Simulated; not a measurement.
# The cluster B4F2: the relaxed shape and its frontier levels

Aim: characterise the cluster B4F2 as a singlet: its structure, frontier levels and distribution of charge.

Computed with an electronic-structure code, Gaussian basis. Level: RKS PBE0-D4/def2-TZVP.

The runs, in order: a search for the lowest solution at PBE0-D4/def2-SVP; a single point at PBE0-D4/def2-TZVP.

1 further run of the same task is left out (it didn't finish). Runs told in other sessions of the task aren't counted.

## 1. The structure

The singlet was relaxed beforehand with PBE-D4/def2-SVP. At that level it is the lowest of the isomers that a small search found.

6 atoms, charge 0, spin multiplicity 1.

Atoms are counted from 1 here; the program's logs count them from 0.

Bond lengths: B1–B2 1.758 Å, B1–B3 1.534 Å, B1–F6 1.315 Å, B2–B3 1.631 Å, B2–B4 1.534 Å, B3–B4 1.758 Å, B4–F5 1.315 Å. Angles: B2–B1–B3 58.9°, B2–B1–F6 131.3°, B3–B1–F6 169.7°, B1–B2–B3 53.6°, B1–B2–B4 121.1°, B3–B2–B4 67.4°, B1–B3–B2 67.4°, B1–B3–B4 121.1°, B2–B3–B4 53.6°, B2–B4–B3 58.9°, B2–B4–F5 169.7°, B3–B4–F5 131.3°.

Coordinates:

```
B    -0.32953    0.61369    1.25334
B    -0.66909   -0.45545   -0.10033
B     0.66905    0.45554    0.10028
B     0.32956   -0.61377   -1.25329
F     1.02758   -0.89896   -2.33058
F    -1.02757    0.89895    2.33059
```

Bonds by kind at the end (by distance):

| bond | count | shortest (Å) | longest (Å) |
| --- | --- | --- | --- |
| B–B | 5 | 1.534 | 1.758 |
| B–F | 2 | 1.315 | 1.315 |

## 2. Searching for the lowest solution, PBE0-D4/def2-SVP

start.molden holds the orbitals of an earlier run on this state, given as this run's starting guess.

File in.yaml:

```yaml
crystal:
  periodic: [false, false, false]
  atoms:
    - {symbol: B, position_ang: [-0.329533, 0.613686, 1.253337]}
    - {symbol: B, position_ang: [-0.669088, -0.455448, -0.100329]}
    - {symbol: B, position_ang: [0.669052, 0.455540, 0.100279]}
    - {symbol: B, position_ang: [0.329559, -0.613775, -1.253294]}
    - {symbol: F, position_ang: [1.027578, -0.898957, -2.330583]}
    - {symbol: F, position_ang: [-1.027568, 0.898954, 2.330591]}
basis:
  gaussian: {orbitals: def2-SVP, initial_orbitals: start.molden}
hamiltonian: {xc: pbe0, dispersion: d4}
output: {orbitals: {seedname: orbitals}}
```

Launch:

```bash
$ dft run in.yaml --threads 4 --pin off --events-out ev --progress --plain --max-ram 3916MiB
```

What it wrote:

```text
Functional definition: PBE0
  name "PBE0"
  cite "Adamo & Barone, J. Chem. Phys. 110, 6158 (1999) doi:10.1063/1.478522"
  cite "Perdew, Burke & Ernzerhof, Phys. Rev. Lett. 77, 3865 (1996) doi:10.1103/PhysRevLett.77.3865"
  parent pbe
  parameter a = 0.25
  parameter kappa = 0.804
  parameter beta = 0.06672455060314922
  exchange = (1 - a)*pbe_x(kappa = kappa, mu = beta*pi^2/3) + a*exact_x
  correlation = pbe_c(beta = beta)
912 factors; their error is unknown
mean field evaluation 1: about -8042.7199 eV, gradient 1.5e2 eV
mean field evaluation 2: about -8087.5344 eV, gradient 6.5e1 eV
mean field evaluation 4: about -8121.9909 eV, gradient 4.3e0 eV
mean field evaluation 8: about -8122.1245 eV, gradient 2.0e-5 eV
mean field evaluation 16: about -8122.1245 eV, gradient 9.6e-2 eV
mean field -8122.12454267 eV, -298.4825715695 hartree, gradient 2.4e-5 eV, S^2 0.000000; 1 other end points of the search recorded, 0 dependent functions left out
reference -8122.12456470 eV, -298.4825723788 hartree; 19, 19 occupied and 65, 65 virtual orbitals, 912 factors
Total energy: -8122.21910452 eV, -298.4860466534 hartree
```

Run time: 0.9 s. Hardware: 4 threads of Arm Neoverse V2, shared host.

Report: HOMO -7.20 eV, LUMO -3.99 eV.

## 3. Single point, PBE0-D4/def2-TZVP

Changes to in.yaml since step 2:

```diff
@@ -10,4 +10,5 @@
 basis:
-  gaussian: {orbitals: def2-SVP, initial_orbitals: start.molden}
+  gaussian: {orbitals: def2-TZVP, initial_orbitals: start.molden}
 hamiltonian: {xc: pbe0, dispersion: d4}
-output: {orbitals: {seedname: orbitals}}
+scf: {omitted_lower_state_checks: [starts]}
+output: {forces: true, orbitals: {seedname: orbitals}}
```

Same command.

What it wrote (excerpt; [...] marks lines left out):

```text
Functional definition: PBE0
  name "PBE0"
  cite "Adamo & Barone, J. Chem. Phys. 110, 6158 (1999) doi:10.1063/1.478522"
  cite "Perdew, Burke & Ernzerhof, Phys. Rev. Lett. 77, 3865 (1996) doi:10.1103/PhysRevLett.77.3865"
  parent pbe
[...]
988 factors; their error is unknown
[...]
mean field -8131.57461966 eV, -298.8298554934 hartree, gradient 8.3e-6 eV, S^2 0.000000; 0 other end points of the search recorded, 0 dependent functions left out
[...]
reference -8131.57464990 eV, -298.8298566047 hartree; 19, 19 occupied and 167, 167 virtual orbitals, 988 factors
Total energy: -8131.66918973 eV, -298.8333308793 hartree
Atom 0 at    -0.329533     0.613686     1.253337 Å, force    -0.002944    -0.086133    -0.132646 eV/Å
Atom 1 at    -0.669088    -0.455448    -0.100329 Å, force     0.719016     0.192353    -0.353593 eV/Å
Atom 2 at     0.669052     0.455540     0.100279 Å, force    -0.718990    -0.192932     0.353876 eV/Å
Atom 3 at     0.329559    -0.613775    -1.253294 Å, force     0.002844     0.087061     0.132133 eV/Å
Atom 4 at     1.027578    -0.898957    -2.330583 Å, force    -0.398708     0.125880     0.557995 eV/Å
Atom 5 at    -1.027568     0.898954     2.330591 Å, force     0.398782    -0.126229    -0.557765 eV/Å
Dipole moment:     0.000023    -0.000032     0.000010 e Å
Checks for a lower state left out: starts
```

Wall time 2.1 s (4 threads of Arm Neoverse V2, shared host).

From the report: HOMO -7.20 eV, LUMO -4.00 eV.

Mulliken charges, from this run's orbitals:

| atom | value (e) |
| --- | --- |
| B1 | 0.40 |
| B2 | -0.17 |
| B3 | -0.17 |
| B4 | 0.40 |
| F5 | -0.22 |
| F6 | -0.22 |

Largest Mayer bond orders: B1–B3 1.32; B2–B4 1.32; B1–F6 1.23; B4–F5 1.23; B2–B3 1.18; B1–B2 0.78; B3–B4 0.78; B1–B4 0.18.

Orbitals, density, ELF and potential are computed afterwards from the orbital file.

Frontier orbitals at PBE0-D4/def2-TZVP, with the share of their density that lies nearest to each atom:

| orbital | energy (eV) | lies on |
| --- | --- | --- |
| HOMO | -7.20 | B2, B3 about 27 % each; B1, B4 about 19 % each |
| LUMO | -4.00 | B2, B3 about 41 % each; B1, B4 about 6 % each |

ELF in a plane through or near 6 of the atoms.

Values, 10 rows by 14 columns:
```
0.00 0.00 0.00 0.00 0.00 0.00 0.00 0.01 0.01 0.00 0.00 0.00 0.00 0.00
0.00 0.00 0.00 0.00 0.00 0.01 0.11 0.47 0.59 0.13 0.00 0.00 0.00 0.00
0.00 0.00 0.00 0.02 0.00 0.11 0.39 0.84 0.94 0.54 0.01 0.00 0.00 0.00
0.00 0.00 0.14 0.50 0.15 0.39 0.61 0.14 0.97 0.54 0.10 0.18 0.02 0.00
0.00 0.01 0.40 0.85 0.64 0.51 0.85 0.16 0.75 0.21 0.73 0.70 0.08 0.00
0.00 0.01 0.52 0.77 0.75 0.95 0.71 0.64 0.66 0.38 0.42 0.84 0.11 0.00
0.00 0.00 0.22 0.51 0.28 0.78 0.86 0.46 0.88 0.19 0.74 0.62 0.05 0.00
0.00 0.00 0.01 0.02 0.18 0.93 0.95 0.53 0.46 0.02 0.09 0.10 0.00 0.00
0.00 0.00 0.00 0.00 0.10 0.73 0.80 0.46 0.12 0.00 0.00 0.00 0.00 0.00
0.00 0.00 0.00 0.00 0.00 0.03 0.10 0.04 0.00 0.00 0.00 0.00 0.00 0.00
```
The map spans 10.6 Å across and 6.8 Å up, centred on the molecule. Atoms in the plane (x, y in Å): B1 (1.4, 0.2), B2 (0.0, -0.8), B3 (0.0, 0.8), B4 (-1.4, -0.2), F5 (-2.7, 0.1), F6 (2.7, -0.1).

On the surface of density 0.002 e/bohr³ the electrostatic potential runs from -0.41 V near F5 to 1.32 V near B2.

## 4. Results

| quantity | value |
| --- | --- |
| point group | C2h |
| commonest bond | B–B, 5 of mean length 1.643 Å |
| HOMO, LUMO at PBE0-D4/def2-TZVP | -7.20, -4.00 eV |

**Reading.** No usable vibrations, so a minimum isn't proven. The HOMO lies nearest to B2, B3 about 27 % each; B1, B4 about 19 % each and the LUMO to B2, B3 about 41 % each; B1, B4 about 6 % each. Whether this spin is the lowest isn't tested here.
